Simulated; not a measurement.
# HfO2: interstitial Cu, part 2 of 3

Aim: put interstitial Cu into a supercell of HfO2, relax it, and see where its spin, its levels and any extra charge sit.

DFT PBE, scalar-relativistic, plane waves, PAW. Earlier steps stand in the parts before.

### 4 The neutral defect

Contents of input.yaml:

```yaml
crystal:
  lattice:
    - [4.259337, -5.1857, 5.213867]
    - [-4.259337, -5.1857, -5.213867]
    - [5.976663, 5.1857, -5.213867]
  atoms:
    - { symbol: Hf, position: [0.1138868105, 0.8720254605, 0.0311134944] }
    - { symbol: Hf, position: [0.1133987175, 0.3737609806, 0.5288990171] }
    - { symbol: Hf, position: [0.6186071838, 0.3732386528, 0.0343958493] }
    - { symbol: Hf, position: [0.6136549772, 0.8715328432, 0.5295138] }
    - { symbol: Hf, position: [0.593696409, 0.584568827, 0.7212217408] }
    - { symbol: Hf, position: [0.5886981584, 0.0837685491, 0.2141563384] }
    - { symbol: Hf, position: [0.0827174735, 0.0772726304, 0.7064771793], spin: -0.07 }
    - { symbol: Hf, position: [0.0864696675, 0.5834275866, 0.2171044451] }
    - { symbol: Hf, position: [0.380583162, 0.1216449754, 0.4643074121] }
    - { symbol: Hf, position: [0.3861420057, 0.6339602733, 0.9629296324] }
    - { symbol: Hf, position: [0.8821252076, 0.6260746145, 0.4666145697] }
    - { symbol: Hf, position: [0.8804704251, 0.118921714, 0.9559413125] }
    - { symbol: Hf, position: [0.9066279566, 0.4102850709, 0.7813724945] }
    - { symbol: Hf, position: [0.9078405658, 0.9152241134, 0.2799970226] }
    - { symbol: Hf, position: [0.4080826788, 0.9184782733, 0.782387001] }
    - { symbol: Hf, position: [0.417092375, 0.4197356009, 0.3026424274] }
    - { symbol: O, position: [0.3421012798, 0.8821154841, 0.9807906607] }
    - { symbol: O, position: [0.3483589583, 0.3828542586, 0.4906949912] }
    - { symbol: O, position: [0.8457179021, 0.3787678646, 0.9834169236] }
    - { symbol: O, position: [0.8364003038, 0.8728838626, 0.4734576421] }
    - { symbol: O, position: [0.1446331895, 0.8583668268, 0.2648688392] }
    - { symbol: O, position: [0.1458201988, 0.3626775533, 0.7556357074], spin: -0.06 }
    - { symbol: O, position: [0.6465855691, 0.3615212772, 0.2679133774] }
    - { symbol: O, position: [0.6436334648, 0.8598697589, 0.7648927996] }
    - { symbol: O, position: [0.1511435796, 0.1160521471, 0.5105196246] }
    - { symbol: O, position: [0.1595730445, 0.6184616521, 0.0175705054] }
    - { symbol: O, position: [0.6586552484, 0.6208489721, 0.5234912844] }
    - { symbol: O, position: [0.653735086, 0.120237712, 0.0141989763] }
    - { symbol: O, position: [0.3495744335, 0.1383369699, 0.2322342639] }
    - { symbol: O, position: [0.3528958567, 0.64134128, 0.7329692364] }
    - { symbol: O, position: [0.8491770002, 0.6362312649, 0.2294396007] }
    - { symbol: O, position: [0.8317432899, 0.1272312306, 0.7112109036], spin: 0.2 }
    - { symbol: O, position: [0.8658937188, 0.6533648298, 0.8700872308] }
    - { symbol: O, position: [0.8644210332, 0.1600850234, 0.3620801674] }
    - { symbol: O, position: [0.3644592098, 0.1628395718, 0.8631622761] }
    - { symbol: O, position: [0.3626349228, 0.6568167399, 0.3646053597] }
    - { symbol: O, position: [0.5436620754, 0.5012493138, 0.8863041006] }
    - { symbol: O, position: [0.5369241247, -0.006080838, 0.3756745147] }
    - { symbol: O, position: [0.027401034, -0.0218012545, 0.8673553282], spin: 0.2 }
    - { symbol: O, position: [0.0442160992, 0.5076581715, 0.3877866639] }
    - { symbol: O, position: [0.6306244072, 0.3363678244, 0.6320904725] }
    - { symbol: O, position: [0.6325336379, 0.8415101912, 0.1295835713] }
    - { symbol: O, position: [0.1318243345, 0.8386213932, 0.6314157522] }
    - { symbol: O, position: [0.1274213702, 0.3311488365, 0.1654630065], spin: -0.06 }
    - { symbol: O, position: [0.9524156147, 0.4987194231, 0.6152979462] }
    - { symbol: O, position: [0.9485664564, 0.9907498596, 0.1079710683] }
    - { symbol: O, position: [0.449856987, 0.9950642364, 0.6114055045] }
    - { symbol: O, position: [0.4620837095, 0.508728886, 0.1255027392] }
    - { symbol: Cu, position: [0.1982360143, 0.3438496202, 0.9930800593], spin: -0.08 }
magnetization:
  spin_polarized: true
basis:
  ecutwfc: 420
  fft_grid_basis: typed
kpoints:
  mp_grid: { grid: [2, 2, 2] }
hamiltonian:
  xc: pbe
  pseudopotentials: { kind: paw }
scf:
  occupations: { method: gaussian, width: 0.05 }
output:
  forces: true
  stress: false
  eigenvalues: true
  bader: true
  write_density: true
  volumetric_format: npy
  populations: true
```

Started as:

```console
> dft run input.yaml --threads 4 --pin off --max-ram 10240MiB --backend cpu --events-out ev --progress --plain --runs-dir out
```

What it wrote:

```text
Warning: RAYON_NUM_THREADS=4 ignored (pool sized by the plan → 4); use --threads N
Engine: dft, aarch64-unknown-linux-gnu
Pseudopotentials: kind: paw
Pseudopotential: Hf, paw, valence charge 26, recommended cutoff 420 eV (normal), Hf.paw
Pseudopotential: O, paw, valence charge 6, recommended cutoff 420 eV (normal), O.paw
Pseudopotential: Cu, paw, valence charge 19, recommended cutoff 420 eV (normal), Cu.paw
Functional definition: PBE
  parameter kappa = 0.804
  parameter beta = 0.06672455060314922
  exchange = pbe_x(kappa = kappa, mu = beta*pi^2/3)
  correlation = pbe_c(beta = beta)
Crystal: 49 atoms, lattice volume = 553.513 Å³
Basis set: ecut = 420 eV, 10821 PW (Γ), exchange–correlation on 120×120×128 points (8 copies of the dense FFT grid, shifted against one another)
Bands: 377, of which v1, the nominal top of the filled ones, is band 314 counted from 1 (313 counted from 0)
Symmetry: 1 space group operations
Space group: P1 (ITA 1), of the structure as read, at distance tolerance 8.2e-5 Å
Magnetic group: BNS 1.1 (UNI 1), of the structure as read, at distance tolerance 8.2e-5 Å
k-points: 8
Non-local potential: Hf, projectors of the file, l = 0: 3, l = 1: 2, l = 2: 2, l = 3: 3
Non-local potential: O, projectors of the file, l = 0: 2, l = 1: 2, l = 2: 1
Non-local potential: Cu, projectors of the file, l = 0: 3, l = 1: 2, l = 2: 3, l = 3: 1
PAW form: soft (Blöchl's): semilocal exchange-correlation on the pseudo side does not see the compensation charge
PAW one-centre angular grid: Hf, 590 points (default); XC on 64 Gauss nodes
PAW one-centre angular grid: O, 110 points (default); XC on 64 Gauss nodes
PAW one-centre angular grid: Cu, 590 points (default); XC on 64 Gauss nodes
Initial density: superposition of atomic densities (chi_scale 0.1, normalization cell, long waves kept (reshape's long-wave potential 0.13 eV rms))
Starting moments: Σ|m| = 0.67 μB on 6 of 49 sites
Initial wavefunctions: pseudopotential atomic-orbital guess
Functional: x = pbe(κ = 0.804, μ = 0.2195149727645171), c = pbe(β = 0.06672455060314922)
SCF iter   1: F=—  HF=-276413.699754 eV  |F-HF|=—  |Δ(HF+E_count)|=         —  Δρ=5.31e-2 (↑5.31e-2 ↓5.23e-2)  dr2=5.47e1  dr2_m=5.93e-2  M=-0.061 μB ∫|m|=0.133 μB  β_m=0.30  ethr=3.10e-3  ⟨swp⟩=5.0  Hψ=18463  notcnv=0  defer=467
Mixer restart at iter 1: flushing history
preconditioner: auto → Kerker (q_TF=auto, 2.786 Å⁻¹)  [metal: Δε(μ)=0.009 eV  Ē_g=18.710 eV  σ=0.050 eV  W_gap=0.10  n_scr=206 (ndim 8)  ℏωp=38.2 eV  f_vac=0.006  D(μ)=11.92/eV (n_scr^D=74)]
spin=Collinear: Kerker preconditioning applied to the charge; magnetization (m = ρ↑ − ρ↓) channel mixes plain (no charge-response kernel on spin).
SCF iter   2: F=—  HF=-276407.096963 eV  |F-HF|=—  |Δ(HF+E_count)|=    6.60e0  Δρ=3.05e-2 (↑3.05e-2 ↓3.02e-2)  dr2=2.05e1  dr2_m=3.42e-2  M=-0.136 μB ∫|m|=0.172 μB  β_m=0.38  ethr=3.10e-3  ⟨swp⟩=2.6  Hψ=12079  notcnv=0  defer=907
[... 6 lines left out ...]
spin=Collinear: Resta preconditioning applied to the charge; magnetization (m = ρ↑ − ρ↓) channel mixes plain (no charge-response kernel on spin).
[... 7 lines left out ...]
SCF iter  15: F=—  HF=-276407.103506 eV  |F-HF|=—  |Δ(HF+E_count)|=   1.21e-6  Δρ=9.16e-6 (↑9.16e-6 ↓7.67e-6)  dr2=1.65e-6  dr2_m=8.47e-9  M=-1.000 μB ∫|m|=1.040 μB  β_m=0.66  ethr=2.71e-9  ⟨swp⟩=2.0  Hψ=11048  notcnv=0  defer=888
SCF iter  16: F=—  HF=-276407.103507 eV  |F-HF|=—  |Δ(HF+E_count)|=   3.05e-7  Δρ=2.17e-6 (↑2.17e-6 ↓1.99e-6)  dr2=1.08e-7  dr2_m=1.60e-9  M=-1.000 μB ∫|m|=1.040 μB  β_m=0.77  ethr=2.64e-10  ⟨swp⟩=2.0  Hψ=9462  notcnv=0  defer=888
SCF iter  17: F=-276407.103507 eV  HF=-276407.103507 eV  |F-HF|=1.11e-8  |Δ(HF+E_count)|=   1.42e-7  Δρ=2.12e-6 (↑2.12e-6 ↓1.70e-6)  dr2=6.76e-8  dr2_m=5.78e-10  M=-1.000 μB ∫|m|=1.040 μB  ethr=1.59e-11  ⟨swp⟩=9.4  Hψ=30743  notcnv=0
SCF 1 converged in 17 iterations: F = -276407.103507 eV  dr2 = 6.76e-8
SCF converged after 17 iterations
Magnetization: -1.0000 μB (313.0000 up, 314.0000 down)
Absolute magnetization: 1.0607 μB (∫|ρ↑−ρ↓|, with the PAW one-centre terms)
Spin contamination: 0.0020 ħ² per cell (⟨S²⟩ above its minimum at these occupations)
Per-site moments (μB) at R_I (Å): [(-0.0065279060073434305, 0.8418684741911053), (-0.01249634071105629, 0.8393318285204515), (-0.0023739764434452665, 0.8472680675745083), (-0.00760437748485659, 0.8436955549259122), (-0.0011614470585928828, 0.8393734984478295), (-0.0005542806334816159, 0.8410063765460751), (-0.06513064669414206, 0.8616620388734472), (-0.0018197196211919486, 0.8357726370291515), (-0.0010140914386173054, 0.8376706866303091), (-0.0011616528386977974, 0.8262955405415333), (-0.001270624234381717, 0.8382024127022094), (-0.040893522529590484, 0.856039400523399), (-0.019835316231884285, 0.847177846798423), (-0.0008813446643005517, 0.8383533022039835), (-0.0014928821349631108, 0.8377593838336366), (-0.0040112051994605465, 0.8686714643485992), (-0.0005187124626619868, 0.8841362857398102), (-0.002152939383971263, 0.8824436255073489), (-0.005648552565794052, 0.8838582844810833), (-0.0019978331322851204, 0.882097487232089), (-0.0015531272044804127, 0.8749189118991374), (-0.06036393645806408, 0.8672440988717819), (-0.0007531758051893895, 0.8799392457762073), (-0.0007780818036226536, 0.8835601003144599), (-0.0014730351188392999, 0.8816646494349201), (-0.00486412708450507, 0.8860976880823598), (-0.0008458700369234196, 0.8686714643485992), (-0.0015666090325148106, 0.8926101932401291), (-0.0002387274660172918, 0.877299206013713), (-0.0006776681828696248, 0.8739954324479031), (-0.000345914722871978, 0.8862705983561431), (-0.03405554584187018, 0.8710242392549599), (-0.0019890693244870037, 0.8410644502126934), (-0.0012597254879933904, 0.8393318285204515), (-0.008481148907960477, 0.8472680675745083), (-0.0009111586521969818, 0.8436955549259122), (-3.684175383224653e-5, 0.8393734984478295), (-0.0013407550870192736, 0.8410063765460751), (-0.02541425098756237, 0.8418684741911053), (-0.003324243427752414, 0.8357726370291515), (-0.0007769990644639119, 0.8432247028161726), (-0.00023291925309050734, 0.8262955405415333), (-0.0014073864474317592, 0.8382024127022094), (-0.06070427869524979, 0.8060054388029071), (-0.0004377931346759065, 0.8451794729368775), (-0.001242606647443817, 0.8383533022039835), (-0.000383740336546006, 0.8376706866303091), (-0.0007606333254186263, 0.810720392952753), (-0.07900761074562077, 0.8060054388029071)]
Free energy (F): -276407.103507 eV
Harris-Foulkes:  -276407.103507 eV  (|F-HF|=1.11e-8)
Internal energy: -276407.103504 eV  (E = F + TS)
E sigma→0 (E₀):  -276407.103506 eV
Entropy (-TS):   -0.000003 eV (-0.000 meV/atom)
Fermi energy:    18.125384 eV
--- Per-component energies (eV) ---
  E_band       = -35.513798
  E_kinetic    = 12683.222359
  E_local      = -102024.332672  (includes V_loc(G=0)·N_el)
  E_nonlocal   = -17949.347483
  E_hartree    = 46737.884175
  E_xc         = -7261.621014
  E_vxc        = -7402.640390  (∫ρ·V_xc dr)
  E_paw        = -117569.924406  (= ΣΔE_a)
  E_vpaw       = 21181.740147  (= ΣTr[D̂ρ^β])
  E_aug_tail   = 0.079820  (compensation charges beyond the density's cutoff)
  E_ewald      = -91023.064282
  E_smearing   = -0.000003  (= −TS)
  E_closure    = 0.000000  (closes the sum)
  Σ components = -276407.103507   (vs F -276407.103507, Δ=0.00e0)
--- Forces (eV/Å), atoms counted from 1 ---
  atom   1  Hf    -0.02644327     0.01729968     0.01457749
  atom   2  Hf     0.02850627    -0.00461924    -0.02547036
  atom   3  Hf    -0.01866895     0.00175398     0.00200695
  atom   4  Hf     0.03233068    -0.02170907    -0.00284709
  atom   5  Hf     0.00429072     0.00158055    -0.00262390
  atom   6  Hf     0.00824720    -0.00676643     0.01622510
  atom   7  Hf    -0.00266542     0.02251542     0.01599233
  atom   8  Hf    -0.03023292    -0.01827747     0.01644586
  atom   9  Hf     0.01685671     0.01378339    -0.01834032
  atom  10  Hf    -0.01508778     0.03168677    -0.01026564
  atom  11  Hf     0.02124679    -0.01238335    -0.00506572
  atom  12  Hf    -0.02444769     0.01763633     0.02853991
  atom  13  Hf     0.02040124    -0.01718878    -0.00013965
  atom  14  Hf    -0.00099422     0.00623008     0.01455202
  atom  15  Hf    -0.00444203     0.00918899     0.00321923
  atom  16  Hf    -0.01986950    -0.01595897     0.00257692
  atom  17  O      0.01186419    -0.01449039    -0.01650792
  atom  18  O     -0.01304063     0.00427381     0.00286406
  atom  19  O      0.00837655    -0.00644009    -0.00146879
  atom  20  O     -0.01782326     0.01043127    -0.00923601
  atom  21  O      0.01186637     0.01519854    -0.01037708
  atom  22  O     -0.00999612    -0.00724072     0.00875822
  atom  23  O      0.00103317     0.02149713     0.00601189
  atom  24  O     -0.00265282    -0.00756094     0.00934885
  atom  25  O     -0.00166940    -0.01924686     0.02196784
  atom  26  O      0.00225944     0.00021704    -0.02540064
  atom  27  O     -0.02019173     0.00819233     0.00499760
  atom  28  O      0.00492976     0.00036499    -0.01605199
  atom  29  O      0.00462201     0.00128155    -0.00047837
  atom  30  O     -0.02669176    -0.02116884     0.00444952
  atom  31  O     -0.00051829    -0.01067244    -0.01210421
  atom  32  O     -0.01536042     0.01544145     0.01001818
  atom  33  O     -0.01467725     0.01007108    -0.00061207
  atom  34  O      0.00003302     0.01661066     0.00781383
  atom  35  O      0.00862876     0.00626772     0.00979070
  atom  36  O      0.01689767    -0.00447624     0.00353508
  atom  37  O      0.00872405    -0.00518699     0.01574262
  atom  38  O     -0.02170434    -0.00987846    -0.00237810
  atom  39  O      0.03250155     0.02074144     0.00440622
  atom  40  O     -0.00637056     0.00769589    -0.01495910
  atom  41  O     -0.01708259     0.02111370    -0.00214114
  atom  42  O      0.00758902    -0.01022512    -0.01138411
  atom  43  O     -0.00496860     0.00673771     0.00184171
  atom  44  O      0.03437923    -0.02075437    -0.02520886
  atom  45  O     -0.03476935    -0.02180667    -0.00449363
  atom  46  O      0.03117885     0.00356926     0.00808763
  atom  47  O     -0.01326083    -0.01712417    -0.00249293
  atom  48  O      0.02321210     0.01706610    -0.00403025
  atom  49  Cu     0.02360656    -0.03534400    -0.00973516
  max |Σ_I F_I| component: 7.27e-5 eV/Å
--- Band table (eV; the first three rows and the last of 16) ---
[... 4 lines left out ...]
--- Löwdin populations: 49 sites ---
  site symbol       q [e]    m [muB]
     0     Hf     24.5887    -0.0199
     1     Hf     24.5833    -0.0341
     2     Hf     24.5804    -0.0052
     3     Hf     24.5993    -0.0228
     4     Hf     24.5803    -0.0040
     5     Hf     24.5836    -0.0022
     6     Hf     24.7688    -0.2151
     7     Hf     24.5957    -0.0047
     8     Hf     24.5864    -0.0042
     9     Hf     24.6450    -0.0043
    10     Hf     24.5950    -0.0053
    11     Hf     24.7080    -0.1431
    12     Hf     24.6658    -0.0760
    13     Hf     24.5844    -0.0044
    14     Hf     24.5869    -0.0059
    15     Hf     24.6800    -0.0134
    16      O      6.6773    -0.0006
    17      O      6.6637    -0.0018
    18      O      6.6756    -0.0046
    19      O      6.6789    -0.0040
    20      O      6.6804    -0.0021
    21      O      6.6861    -0.0556
    22      O      6.6815    -0.0010
    23      O      6.6779    -0.0010
    24      O      6.6793    -0.0029
    25      O      6.7096    -0.0056
    26      O      6.6656    -0.0011
    27      O      6.6828    -0.0031
    28      O      6.6829    -0.0003
    29      O      6.6767    -0.0009
    30      O      6.6783    -0.0004
    31      O      6.6641    -0.0289
    32      O      6.6364    -0.0017
    33      O      6.6413    -0.0015
    34      O      6.6578    -0.0073
    35      O      6.6467    -0.0010
    36      O      6.6389    -0.0000
    37      O      6.6422    -0.0013
    38      O      6.6357    -0.0229
    39      O      6.6240    -0.0032
    40      O      6.6448    -0.0016
    41      O      6.6260    -0.0002
    42      O      6.6326    -0.0031
    43      O      6.6751    -0.0711
    44      O      6.6466    -0.0009
    45      O      6.6351    -0.0019
    46      O      6.6334    -0.0003
    47      O      6.7167    -0.0022
    48     Cu     18.2579    -0.1554
  spilling = 0.002578 (of n_electrons = 627.000000)
--- Bader charges: 49 sites ---
  site symbol  charge [e]  shift [e]    m [muB]
     0     Hf      2.6296     0.0054    -0.0146
     1     Hf      2.6326     0.0057    -0.0268
     2     Hf      2.6368     0.0053    -0.0049
     3     Hf      2.6322     0.0057    -0.0169
     4     Hf      2.6368     0.0056    -0.0026
     5     Hf      2.6355     0.0055    -0.0013
     6     Hf      2.4949     0.0047    -0.1453
     7     Hf      2.6310     0.0055    -0.0038
     8     Hf      2.6331     0.0055    -0.0025
     9     Hf      2.5971     0.0055    -0.0029
    10     Hf      2.6335     0.0057    -0.0029
    11     Hf      2.5387     0.0046    -0.0955
    12     Hf      2.5870     0.0052    -0.0488
    13     Hf      2.6377     0.0055    -0.0020
    14     Hf      2.6355     0.0056    -0.0036
    15     Hf      2.5754     0.0052    -0.0087
    16      O     -1.3432     0.0022    -0.0011
    17      O     -1.3367     0.0025    -0.0046
    18      O     -1.3452     0.0021    -0.0131
    19      O     -1.3425     0.0022    -0.0053
    20      O     -1.3441     0.0022    -0.0024
    21      O     -1.3259     0.0019    -0.0749
    22      O     -1.3440     0.0021    -0.0013
    23      O     -1.3399     0.0022    -0.0031
    24      O     -1.3409     0.0022    -0.0037
    25      O     -1.3461     0.0013    -0.0094
    26      O     -1.3392     0.0024    -0.0019
    27      O     -1.3415     0.0020    -0.0037
    28      O     -1.3446     0.0021    -0.0017
    29      O     -1.3364     0.0022    -0.0014
    30      O     -1.3392     0.0022    -0.0008
    31      O     -1.3455     0.0023    -0.0534
    32      O     -1.2922     0.0035    -0.0040
    33      O     -1.2942     0.0034    -0.0023
    34      O     -1.2982     0.0030    -0.0160
    35      O     -1.2966     0.0033    -0.0024
    36      O     -1.2936     0.0035    -0.0004
    37      O     -1.2938     0.0033    -0.0026
    38      O     -1.2906     0.0032    -0.0418
    39      O     -1.2831     0.0037    -0.0052
    40      O     -1.2944     0.0032    -0.0024
    41      O     -1.2865     0.0036    -0.0006
    42      O     -1.2894     0.0035    -0.0042
    43      O     -1.2503     0.0040    -0.0730
    44      O     -1.2930     0.0032    -0.0024
    45      O     -1.2879     0.0034    -0.0044
    46      O     -1.2916     0.0035    -0.0016
    47      O     -1.2794     0.0035    -0.0028
    48     Cu      0.3025     0.0026    -0.2691
  estimated error of the sums over rays = 6.0e-4 e
```

It took 6.4 min on 4 threads of Arm Neoverse V1, shared host; peak memory 5.2 GiB.

Spin density, up less down.

Spin density, up less down in a lattice plane of the grid's cell (edges 8.50 and 9.48 Å, at 0.083 of the third edge), which holds Hf.

Ten even steps from '0' (-90.02 × 10⁻³ e/Å³) to '9' (0.81 × 10⁻³ e/Å³):
```
9899645667899999999999
6797323457999999999999
8983003689999999999999
9971058999999999999999
7798999799999999999999
9887899879999999999999
3298899878999999999998
4699999989999999999998
9999999999999999999999
9999999999999999999999
9999999889999999999999
9999999899999999999999
9999999999999999999999
9999999999999999999999
9999999889999999999999
9999998579999999999999
9999999689999999999999
9999997599999999999999
9999999999999999999999
9999865678999999999999
```
Columns run along the first of these edges and rows up along the second, over one cell in 22 and 20 even steps from the bottom left corner. Atoms in the plane (fractional): Hf at (0.08, 0.71), Hf at (0.58, 0.22).

> How large is the moment, and where does it sit?

- The supercell carries 1.0 μB.
- The unpaired spin is localised: about 85 % lies on the atoms within 3.2 Å of the site, which are 25 % of all atoms; mostly on one Cu atom 0.9 Å from the site (25 %), one Hf atom 2.1 Å from the site (10 %), one Hf atom 2.0 Å from the site (10 %) and three O atoms 2.2 Å from the site (25 % together).

Density of the defect cell less that of the perfect one in a lattice plane of the grid's cell (edges 8.50 and 9.48 Å, at 0.083 of the third edge), which holds Hf.

Ten even steps from ' ' (-2.60 e/Å³) to '@' (2.50 e/Å³):
```
--..--==++++****++++++++======++++++**++++++
::  --==++++**++++++++++++++++++++++++++++++
==--==++++++++++++++++++++++++++++++++++++**
++==--====++========++++++++++++++++++++++++
==--  ..========++++++++++++++++++++++++++++
**%%##++++++++++**++++++++++++++++========++
##@@%%++++++++++++++++++++++++++++==--====++
++++++++++++++++======++++++++++++++++++++++
++++++++++++++==++++++++++++++++++++++++++++
++++++++++++++##@@##++++++++++++++++++++++++
++++++++++++++##**++++++++++++++++++++++++++
++++++++++++++++++++======++++++++++++++++++
++++++++++++++++++++======++++++++++++++++++
++++++++++++++++++++++++++****++++++++++++++
++++++++++++++++++++++++**@@##++++++++++++++
++==++++++++**##**++++======++++++++++++++++
++++++++++++%%%%========----==++++++++++++++
++++++++++++==  ::==========++++++++++++====
++++++++++==----==++++++++======++++****====
========++++++++++++++++========++**%%##++==
```
Columns run along the first of these edges and rows up along the second, over one cell in 22 and 20 even steps from the bottom left corner. Atoms in the plane (fractional): Hf at (0.08, 0.71), Hf at (0.58, 0.22).

[end of part 2 of 3]
